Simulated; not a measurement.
# WSe2: interstitial Si

What does interstitial Si do to the electrons of WSe2 (P-6m2 host)? The defect is relaxed in a supercell and its densities are compared with the perfect crystal's.

Program: an electronic-structure code. Level of theory: DFT PBE, scalar-relativistic, plane waves, PAW. These are calculated values, not measurements.

### 1 The structure to begin with

It takes space group P-6m2 (No. 187, hexagonal). The conventional cell has a = 3.318 Å, b = 3.318 Å, c = 16.658 Å, α = 90.00°, β = 90.00°, γ = 120.00°. Around W (site symmetry -6m2) lie 6 Se at 2.54 Å. Around Se (site symmetry 3m) lie 3 W at 2.54 Å.

Coordinates:

```
CELL_PARAMETERS angstrom
-6.63588 11.49367 0.00000
6.63588 11.49367 0.00000
1.65897 2.87342 -16.65814
ATOMIC_POSITIONS crystal
W 0.50000 0.00000 0.00000
W 0.50000 0.25000 0.00000
W 0.75000 0.00000 0.00000
W 0.00000 0.00000 0.00000
W 0.00000 0.25000 0.00000
W 0.00000 0.50000 0.00000
W 0.00000 0.75000 0.00000
W 0.25000 0.00000 0.00000
W 0.25000 0.25000 0.00000
W 0.25000 0.50000 0.00000
W 0.50000 0.50000 0.00000
W 0.50000 0.75000 0.00000
W 0.75000 0.25000 0.00000
W 0.75000 0.50000 0.00000
W 0.75000 0.75000 0.00000
W 0.25000 0.75000 0.00000
Se 0.83333 0.10828 0.90021
Se 0.33333 0.10828 0.90021
Se 0.33333 0.35828 0.90021
Se 0.33333 0.60828 0.90021
Se 0.58333 0.10828 0.90021
Se 0.58333 0.35828 0.90021
Se 0.83333 0.35828 0.90021
Se 0.83333 0.60828 0.90021
Se 0.83333 0.85828 0.90021
Se 0.08333 0.10828 0.90021
Se 0.08333 0.35828 0.90021
Se 0.08333 0.60828 0.90021
Se 0.08333 0.85828 0.90021
Se 0.33333 0.85828 0.90021
Se 0.58333 0.60828 0.90021
Se 0.58333 0.85828 0.90021
Se 0.83333 0.05839 0.09979
Se 0.33333 0.05839 0.09979
Se 0.33333 0.30839 0.09979
Se 0.33333 0.55839 0.09979
Se 0.58333 0.05839 0.09979
Se 0.58333 0.30839 0.09979
Se 0.83333 0.30839 0.09979
Se 0.83333 0.55839 0.09979
Se 0.83333 0.80839 0.09979
Se 0.08333 0.05839 0.09979
Se 0.08333 0.30839 0.09979
Se 0.08333 0.55839 0.09979
Se 0.08333 0.80839 0.09979
Se 0.33333 0.80839 0.09979
Se 0.58333 0.55839 0.09979
Se 0.58333 0.80839 0.09979
```

The runs take a perfect supercell of 48 atoms; the defect goes to fractional position (0.417, 0.667, 0.000).

### 2 The perfect supercell

input.yaml

```yaml
crystal:
  lattice:
    - [-6.635875, 11.493672, 1.0e-06]
    - [6.635876, 11.493672, 2.0e-06]
    - [1.658969, 2.873418, -16.658142]
  atoms:
    - { symbol: W, position: [0.5, 0.0, 0.0] }
    - { symbol: W, position: [0.5, 0.25, 0.0] }
    - { symbol: W, position: [0.75, 0.0, 0.0] }
    - { symbol: W, position: [0.0, 0.0, 0.0] }
    - { symbol: W, position: [0.0, 0.25, 0.0] }
    - { symbol: W, position: [0.0, 0.5, 0.0] }
    - { symbol: W, position: [0.0, 0.75, 0.0] }
    - { symbol: W, position: [0.25, 0.0, 0.0] }
    - { symbol: W, position: [0.25, 0.25, 0.0] }
    - { symbol: W, position: [0.25, 0.5, 0.0] }
    - { symbol: W, position: [0.5, 0.5, 0.0] }
    - { symbol: W, position: [0.5, 0.75, 0.0] }
    - { symbol: W, position: [0.75, 0.25, 0.0] }
    - { symbol: W, position: [0.75, 0.5, 0.0] }
    - { symbol: W, position: [0.75, 0.75, 0.0] }
    - { symbol: W, position: [0.25, 0.75, 0.0] }
    - { symbol: Se, position: [0.833333, 0.10828, 0.900214] }
    - { symbol: Se, position: [0.333333, 0.10828, 0.900214] }
    - { symbol: Se, position: [0.333333, 0.35828, 0.900214] }
    - { symbol: Se, position: [0.333333, 0.60828, 0.900214] }
    - { symbol: Se, position: [0.583333, 0.10828, 0.900214] }
    - { symbol: Se, position: [0.583333, 0.35828, 0.900214] }
    - { symbol: Se, position: [0.833333, 0.35828, 0.900214] }
    - { symbol: Se, position: [0.833333, 0.60828, 0.900214] }
    - { symbol: Se, position: [0.833333, 0.85828, 0.900214] }
    - { symbol: Se, position: [0.083333, 0.10828, 0.900214] }
    - { symbol: Se, position: [0.083333, 0.35828, 0.900214] }
    - { symbol: Se, position: [0.083333, 0.60828, 0.900214] }
    - { symbol: Se, position: [0.083333, 0.85828, 0.900214] }
    - { symbol: Se, position: [0.333333, 0.85828, 0.900214] }
    - { symbol: Se, position: [0.583333, 0.60828, 0.900214] }
    - { symbol: Se, position: [0.583333, 0.85828, 0.900214] }
    - { symbol: Se, position: [0.833333, 0.058387, 0.099786] }
    - { symbol: Se, position: [0.333333, 0.058387, 0.099786] }
    - { symbol: Se, position: [0.333333, 0.308387, 0.099786] }
    - { symbol: Se, position: [0.333333, 0.558387, 0.099786] }
    - { symbol: Se, position: [0.583333, 0.058387, 0.099786] }
    - { symbol: Se, position: [0.583333, 0.308387, 0.099786] }
    - { symbol: Se, position: [0.833333, 0.308387, 0.099786] }
    - { symbol: Se, position: [0.833333, 0.558387, 0.099786] }
    - { symbol: Se, position: [0.833333, 0.808387, 0.099786] }
    - { symbol: Se, position: [0.083333, 0.058387, 0.099786] }
    - { symbol: Se, position: [0.083333, 0.308387, 0.099786] }
    - { symbol: Se, position: [0.083333, 0.558387, 0.099786] }
    - { symbol: Se, position: [0.083333, 0.808387, 0.099786] }
    - { symbol: Se, position: [0.333333, 0.808387, 0.099786] }
    - { symbol: Se, position: [0.583333, 0.558387, 0.099786] }
    - { symbol: Se, position: [0.583333, 0.808387, 0.099786] }
basis:
  ecutwfc: 420
  fft_grid_basis: typed
kpoints:
  mp_grid: { grid: [1, 1, 1] }
hamiltonian:
  xc: pbe
  pseudopotentials: { kind: paw }
scf:
  occupations: { method: gaussian, width: 0.05 }
output:
  forces: true
  stress: false
  eigenvalues: true
  bader: false
  write_density: true
  volumetric_format: npy
```

Started as:

```
> dft run input.yaml --threads 8 --pin off --max-ram 16384MiB --backend cpu --events-out ev --progress --plain --runs-dir out
```

What it wrote (excerpt; [...] marks lines left out):

```text
Warning: RAYON_NUM_THREADS=8 ignored (pool sized by the plan → 8); use --threads N
[...]
Pseudopotentials: kind: paw
Pseudopotential: W, paw, valence charge 14, recommended cutoff 420 eV (normal), W.paw
Pseudopotential: Se, paw, valence charge 16, recommended cutoff 420 eV (normal), Se.paw
Functional definition: PBE
[...]
Crystal: 48 atoms, lattice volume = 2541.052 Å³
Basis set: ecut = 420 eV, 49711 PW (Γ), exchange–correlation on 180×180×240 points (8 copies of the dense FFT grid, shifted against one another)
Bands: 442, of which v1, the nominal top of the filled ones, is band 368 counted from 1 (367 counted from 0)
Symmetry: 32 space group operations
[...]
SCF iter   8: F=-341195.282671 eV  HF=-341195.282671 eV  |F-HF|=2.36e-8  |Δ(HF+E_count)|=   1.92e-7  Δρ=6.20e-7  dr2=9.34e-9  ethr=1.36e-11  ⟨swp⟩=12.0  Hψ=2197  notcnv=0
[...]
SCF converged after 8 iterations
Free energy (F): -341195.282671 eV
[...]
E sigma→0 (E₀):  -341195.282671 eV
Fermi energy:    2.563874 eV
[...]
--- Forces (eV/Å), atoms counted from 1 ---
  atom   1  W      0.00006075    -0.00003507    -0.00000000
  atom   2  W      0.00006075    -0.00003507    -0.00000000
  atom   3  W      0.00006075    -0.00003507    -0.00000000
  atom   4  W      0.00006075    -0.00003507    -0.00000000
  atom   5  W      0.00006075    -0.00003507    -0.00000000
  atom   6  W      0.00006075    -0.00003507    -0.00000000
  atom   7  W      0.00006075    -0.00003507    -0.00000000
  atom   8  W      0.00006075    -0.00003507    -0.00000000
[...]
--- Band table (eV) ---
[...]
```

It took 22 s on 8 threads of Arm Neoverse N1, shared host; peak memory 3.3 GiB.

### 3 Relaxing the defect cell

Atoms within 3.2 Å of the site are nudged at random by about 0.03 Å, and the nearest get small starting moments, so that symmetry and spin can break.

Edit input.yaml of step 2 so:

```diff
@@ -16,4 +16,4 @@
     - { symbol: W, position: [0.25, 0.5, 0.0] }
-    - { symbol: W, position: [0.5, 0.5, 0.0] }
-    - { symbol: W, position: [0.5, 0.75, 0.0] }
+    - { symbol: W, position: [0.4999268241, 0.4997483638, 7.74897e-05], spin: 0.5 }
+    - { symbol: W, position: [0.4993921018, 0.7484086765, -0.0025297997], spin: 0.5 }
     - { symbol: W, position: [0.75, 0.25, 0.0] }
@@ -21,3 +21,3 @@
     - { symbol: W, position: [0.75, 0.75, 0.0] }
-    - { symbol: W, position: [0.25, 0.75, 0.0] }
+    - { symbol: W, position: [0.2573041827, 0.7474387018, 0.0005140676], spin: 0.5 }
     - { symbol: Se, position: [0.833333, 0.10828, 0.900214] }
@@ -25,3 +25,3 @@
     - { symbol: Se, position: [0.333333, 0.35828, 0.900214] }
-    - { symbol: Se, position: [0.333333, 0.60828, 0.900214] }
+    - { symbol: Se, position: [0.3296059549, 0.6108185683, 0.9007507823] }
     - { symbol: Se, position: [0.583333, 0.10828, 0.900214] }
@@ -35,4 +35,4 @@
     - { symbol: Se, position: [0.083333, 0.85828, 0.900214] }
-    - { symbol: Se, position: [0.333333, 0.85828, 0.900214] }
-    - { symbol: Se, position: [0.583333, 0.60828, 0.900214] }
+    - { symbol: Se, position: [0.3351497079, 0.8584002757, 0.9007542954] }
+    - { symbol: Se, position: [0.5776199138, 0.6107286857, 0.9024069164] }
     - { symbol: Se, position: [0.583333, 0.85828, 0.900214] }
@@ -41,3 +41,3 @@
     - { symbol: Se, position: [0.333333, 0.308387, 0.099786] }
-    - { symbol: Se, position: [0.333333, 0.558387, 0.099786] }
+    - { symbol: Se, position: [0.3341714778, 0.5550071313, 0.0997345744] }
     - { symbol: Se, position: [0.583333, 0.058387, 0.099786] }
@@ -51,5 +51,8 @@
     - { symbol: Se, position: [0.083333, 0.808387, 0.099786] }
-    - { symbol: Se, position: [0.333333, 0.808387, 0.099786] }
-    - { symbol: Se, position: [0.583333, 0.558387, 0.099786] }
+    - { symbol: Se, position: [0.3356706135, 0.8083764713, 0.0989926088] }
+    - { symbol: Se, position: [0.58466453, 0.5609155814, 0.0977591784] }
     - { symbol: Se, position: [0.583333, 0.808387, 0.099786] }
+    - { symbol: Si, position: [0.4186063739, 0.6675277864, -0.0004771771], spin: 0.5 }
+magnetization:
+  spin_polarized: true
 basis:
@@ -67,5 +70,10 @@
   stress: false
-  eigenvalues: true
+  eigenvalues: false
   bader: false
-  write_density: true
+  write_density: false
   volumetric_format: npy
+  populations: true
+relax:
+  adjacent_minimum: "off"
+  max_steps: 30
+  f_tol: 0.05
```

Started as:

```
> dft run input.yaml --threads 8 --pin off --max-ram 16384MiB --backend cpu --events-out ev --progress --plain --runs-dir out
```

What it wrote:

```text
settings of this run that can trade accuracy for cost: output.eigenvalues: false. Do not mix this run's numbers with those of runs without the same settings; the input reference describes each key
Warning: RAYON_NUM_THREADS=8 ignored (pool sized by the plan → 8); use --threads N
Engine: dft, aarch64-unknown-linux-gnu
[... 3 set-up lines as earlier in the session ...]
Pseudopotential: Si, paw, valence charge 4, recommended cutoff 420 eV (normal), Si.paw
[... 1 set-up line as earlier in the session ...]
  parameter kappa = 0.804
  parameter beta = 0.06672455060314922
  exchange = pbe_x(kappa = kappa, mu = beta*pi^2/3)
  correlation = pbe_c(beta = beta)
Crystal: 49 atoms, lattice volume = 2541.052 Å³
Basis set: ecut = 420 eV, 49711 PW (Γ), exchange–correlation on 180×180×240 points (8 copies of the dense FFT grid, shifted against one another)
Bands: 446, of which v1, the nominal top of the filled ones, is band 370 counted from 1 (369 counted from 0)
Symmetry: 1 space group operations
Space group: P1 (ITA 1), of the structure as read, at distance tolerance 1.4e-4 Å
Magnetic group: BNS 1.1 (UNI 1), of the structure as read, at distance tolerance 1.4e-4 Å
k-points: 1
Non-local potential: W, projectors of the file, l = 0: 3, l = 1: 2, l = 2: 2, l = 3: 1
Non-local potential: Se, projectors of the file, l = 0: 2, l = 1: 2, l = 2: 3, l = 3: 1
Non-local potential: Si, projectors of the file, l = 0: 2, l = 1: 2, l = 2: 2
PAW form: soft (Blöchl's): semilocal exchange-correlation on the pseudo side does not see the compensation charge
PAW one-centre angular grid: W, 590 points (default); XC on 64 Gauss nodes
PAW one-centre angular grid: Se, 590 points (default); XC on 64 Gauss nodes
PAW one-centre angular grid: Si, 110 points (default); XC on 64 Gauss nodes
Initial density: superposition of atomic densities (neutral atoms: chi_scale 0, normalization atom)
Starting moments: Σ|m| = 2 μB on 4 of 49 sites
Initial wavefunctions: pseudopotential atomic-orbital guess
Functional: x = pbe(κ = 0.804, μ = 0.2195149727645171), c = pbe(β = 0.06672455060314922)
SCF iter   1: F=—  HF=-341805.414709 eV  |F-HF|=—  |Δ(HF+E_count)|=         —  Δρ=1.34e-2 (↑1.25e-2 ↓1.34e-2)  dr2=2.89e1  dr2_m=8.78e-2  M=0.000 μB ∫|m|=1.249 μB  β_m=0.30  ethr=3.10e-3  ⟨swp⟩=7.0  Hψ=3664  notcnv=0  defer=22
Mixer restart at iter 1: flushing history
preconditioner: auto → Resta (q_TF=auto, 2.221 Å⁻¹)  ε∞=3.0  [insulator: Δε(μ)=0.534 eV  Ē_g=8.989 eV  σ=0.050 eV  W_gap=1.00  n_scr=468 (ndim 8)  ℏωp=12.6 eV  f_vac=0.595  D(μ)=0.00/eV (n_scr^D=0)  ε∞_Penn≈3.0  vacuum switching on, ρ_ref=5.9e-3 e/Å³]
spin=Collinear: Resta preconditioning applied to the charge; magnetization (m = ρ↑ − ρ↓) channel mixes plain (no charge-response kernel on spin).
SCF iter   2: F=—  HF=-341808.640533 eV  |F-HF|=—  |Δ(HF+E_count)|=    3.23e0  Δρ=8.97e-3 (↑8.53e-3 ↓8.97e-3)  dr2=1.02e1  dr2_m=5.09e-2  M=0.000 μB ∫|m|=1.070 μB  β_m=0.52  ethr=3.10e-3  ⟨swp⟩=2.5  Hψ=1265  notcnv=0  defer=142
SCF iter   3: F=—  HF=-341813.130715 eV  |F-HF|=—  |Δ(HF+E_count)|=    4.49e0  Δρ=2.96e-3 (↑2.60e-3 ↓2.96e-3)  dr2=1.95e0  dr2_m=8.68e-3  M=0.000 μB ∫|m|=0.659 μB  β_m=0.50  ethr=1.38e-3  ⟨swp⟩=3.0  Hψ=1446  notcnv=0  defer=138
SCF iter   4: F=—  HF=-341813.391642 eV  |F-HF|=—  |Δ(HF+E_count)|=   2.61e-1  Δρ=1.41e-3 (↑1.41e-3 ↓1.41e-3)  dr2=4.27e-1  dr2_m=4.37e-3  M=0.000 μB ∫|m|=0.514 μB  β_m=0.51  ethr=2.63e-4  ⟨swp⟩=4.0  Hψ=1152  notcnv=0  defer=138
SCF iter   5: F=—  HF=-341813.423888 eV  |F-HF|=—  |Δ(HF+E_count)|=   3.22e-2  Δρ=7.75e-4 (↑7.75e-4 ↓7.10e-4)  dr2=1.49e-1  dr2_m=1.99e-3  M=0.000 μB ∫|m|=0.372 μB  β_m=0.47  ethr=5.77e-5  ⟨swp⟩=4.0  Hψ=1238  notcnv=0  defer=126
SCF iter   6: F=—  HF=-341813.424597 eV  |F-HF|=—  |Δ(HF+E_count)|=         —  Δρ=4.47e-4 (↑4.25e-4 ↓4.47e-4)  dr2=1.23e-2  dr2_m=2.76e-3  M=0.000 μB ∫|m|=0.173 μB  β_m=0.47  ethr=2.01e-5  ⟨swp⟩=2.0  Hψ=1202  notcnv=0  defer=126
[... 112 lines left out ...]
    - { symbol: Se, position: [0.5841131592623776, 0.10819982831385233, 0.8990564231021652] }
    - { symbol: Se, position: [0.5900381400353221, 0.347478500029503, 0.8908114908125299] }
    - { symbol: Se, position: [0.8336436086142336, 0.35731184486823464, 0.8993709308767364] }
    - { symbol: Se, position: [0.8337013439177428, 0.609515561026487, 0.8993714268722262] }
    - { symbol: Se, position: [0.833071243584713, 0.8592320479242694, 0.8990545476018559] }
    - { symbol: Se, position: [0.08220099478001325, 0.10871500384512883, 0.8993768441732618] }
    - { symbol: Se, position: [0.08349223253386448, 0.3582727222096534, 0.9001335383663894] }
    - { symbol: Se, position: [0.08223350744659147, 0.6094618015519087, 0.8993936182246958] }
    - { symbol: Se, position: [0.07031128592545566, 0.8671705268564438, 0.8908149723147294] }
    - { symbol: Se, position: [0.33124073044418995, 0.8624659765161489, 0.9009421961182067] }
    - { symbol: Se, position: [0.5877499097286132, 0.6060199429882865, 0.9009442748492075] }
    - { symbol: Se, position: [0.5900232066131363, 0.8671839632171242, 0.8907592722481222] }
    - { symbol: Se, position: [0.8330577744195228, 0.05774257937144059, 0.10085003973536034] }
    - { symbol: Se, position: [0.3344782015372757, 0.05839277526168485, 0.10054387615500425] }
    - { symbol: Se, position: [0.33444028927239117, 0.3070023974792784, 0.10051232832967057] }
    - { symbol: Se, position: [0.33130057250713535, 0.5564385340413266, 0.09896221984605387] }
    - { symbol: Se, position: [0.5841043379168273, 0.057759497252356184, 0.10086463165120198] }
    - { symbol: Se, position: [0.5900164180359038, 0.2929156903152186, 0.10911125853452129] }
    - { symbol: Se, position: [0.8336617939642943, 0.3070592052291561, 0.10052480533346356] }
    - { symbol: Se, position: [0.8337018333824128, 0.5591811440060781, 0.10054097076589164] }
    - { symbol: Se, position: [0.8330726123295464, 0.8087770706738641, 0.10087819465704226] }
    - { symbol: Se, position: [0.08221502138113256, 0.05843726390278942, 0.10051508999061061] }
    - { symbol: Se, position: [0.08348077565666023, 0.3083488659984697, 0.09977965079382237] }
    - { symbol: Se, position: [0.08225152268184294, 0.5591760623119493, 0.10051256221941145] }
    - { symbol: Se, position: [0.07024459680662232, 0.8126288549585149, 0.10912884849414814] }
    - { symbol: Se, position: [0.33129218446241493, 0.8129936930509336, 0.09897560217462836] }
    - { symbol: Se, position: [0.5878033704140518, 0.5565252327778308, 0.09895528109303003] }
    - { symbol: Se, position: [0.5899884370634377, 0.8125657845757085, 0.10916582457116096] }
    - { symbol: Si, position: [0.4167676659144837, 0.6666958994150575, -4.8209225882989205e-6] }
--- Löwdin populations: 49 sites ---
  site symbol       q [e]    m [muB]
     0      W     13.6142     0.0000
     1      W     13.6141     0.0000
     2      W     13.6073    -0.0000
     3      W     13.6140     0.0000
     4      W     13.6051     0.0000
     5      W     13.6052     0.0000
     6      W     13.6142     0.0000
     7      W     13.5952    -0.0000
     8      W     13.6051     0.0000
     9      W     13.5952    -0.0000
    10      W     13.6939    -0.0000
    11      W     13.6941     0.0000
    12      W     13.6141     0.0000
    13      W     13.5953    -0.0000
    14      W     13.6142     0.0000
    15      W     13.6939     0.0000
    16     Se     16.0809     0.0000
    17     Se     16.0977     0.0000
    18     Se     16.0978    -0.0000
    19     Se     16.0804     0.0000
    20     Se     16.0809    -0.0000
    21     Se     16.0936    -0.0000
    22     Se     16.0978     0.0000
    23     Se     16.0977     0.0000
    24     Se     16.0808    -0.0000
    25     Se     16.0978     0.0000
    26     Se     16.0948    -0.0000
    27     Se     16.0977    -0.0000
    28     Se     16.0935    -0.0000
    29     Se     16.0804    -0.0000
    30     Se     16.0804     0.0000
    31     Se     16.0935    -0.0000
    32     Se     16.0809     0.0000
    33     Se     16.0977     0.0000
    34     Se     16.0978    -0.0000
    35     Se     16.0803     0.0000
    36     Se     16.0808    -0.0000
    37     Se     16.0936    -0.0000
    38     Se     16.0978     0.0000
    39     Se     16.0977     0.0000
    40     Se     16.0808    -0.0000
    41     Se     16.0978     0.0000
    42     Se     16.0948    -0.0000
    43     Se     16.0977    -0.0000
    44     Se     16.0936    -0.0000
    45     Se     16.0803    -0.0000
    46     Se     16.0803     0.0000
    47     Se     16.0935    -0.0000
    48     Si      3.7047    -0.0000
  spilling = 0.004634 (of n_electrons = 740.000000)
settings of this run that can trade accuracy for cost: output.eigenvalues: false. Do not mix this run's numbers with those of runs without the same settings; the input reference describes each key
```

Wall time 5.1 min (8 threads of Arm Neoverse N1, shared host); peak memory 5.7 GiB.

```csv
step,energy from step 1 (eV),largest force component (eV/Å)
1,0.000,26.284
2,-9.539,9.955
3,-13.374,3.136
4,-13.832,0.093
5,-13.834,0.048
```

(Part 1 of 4 ends here.)
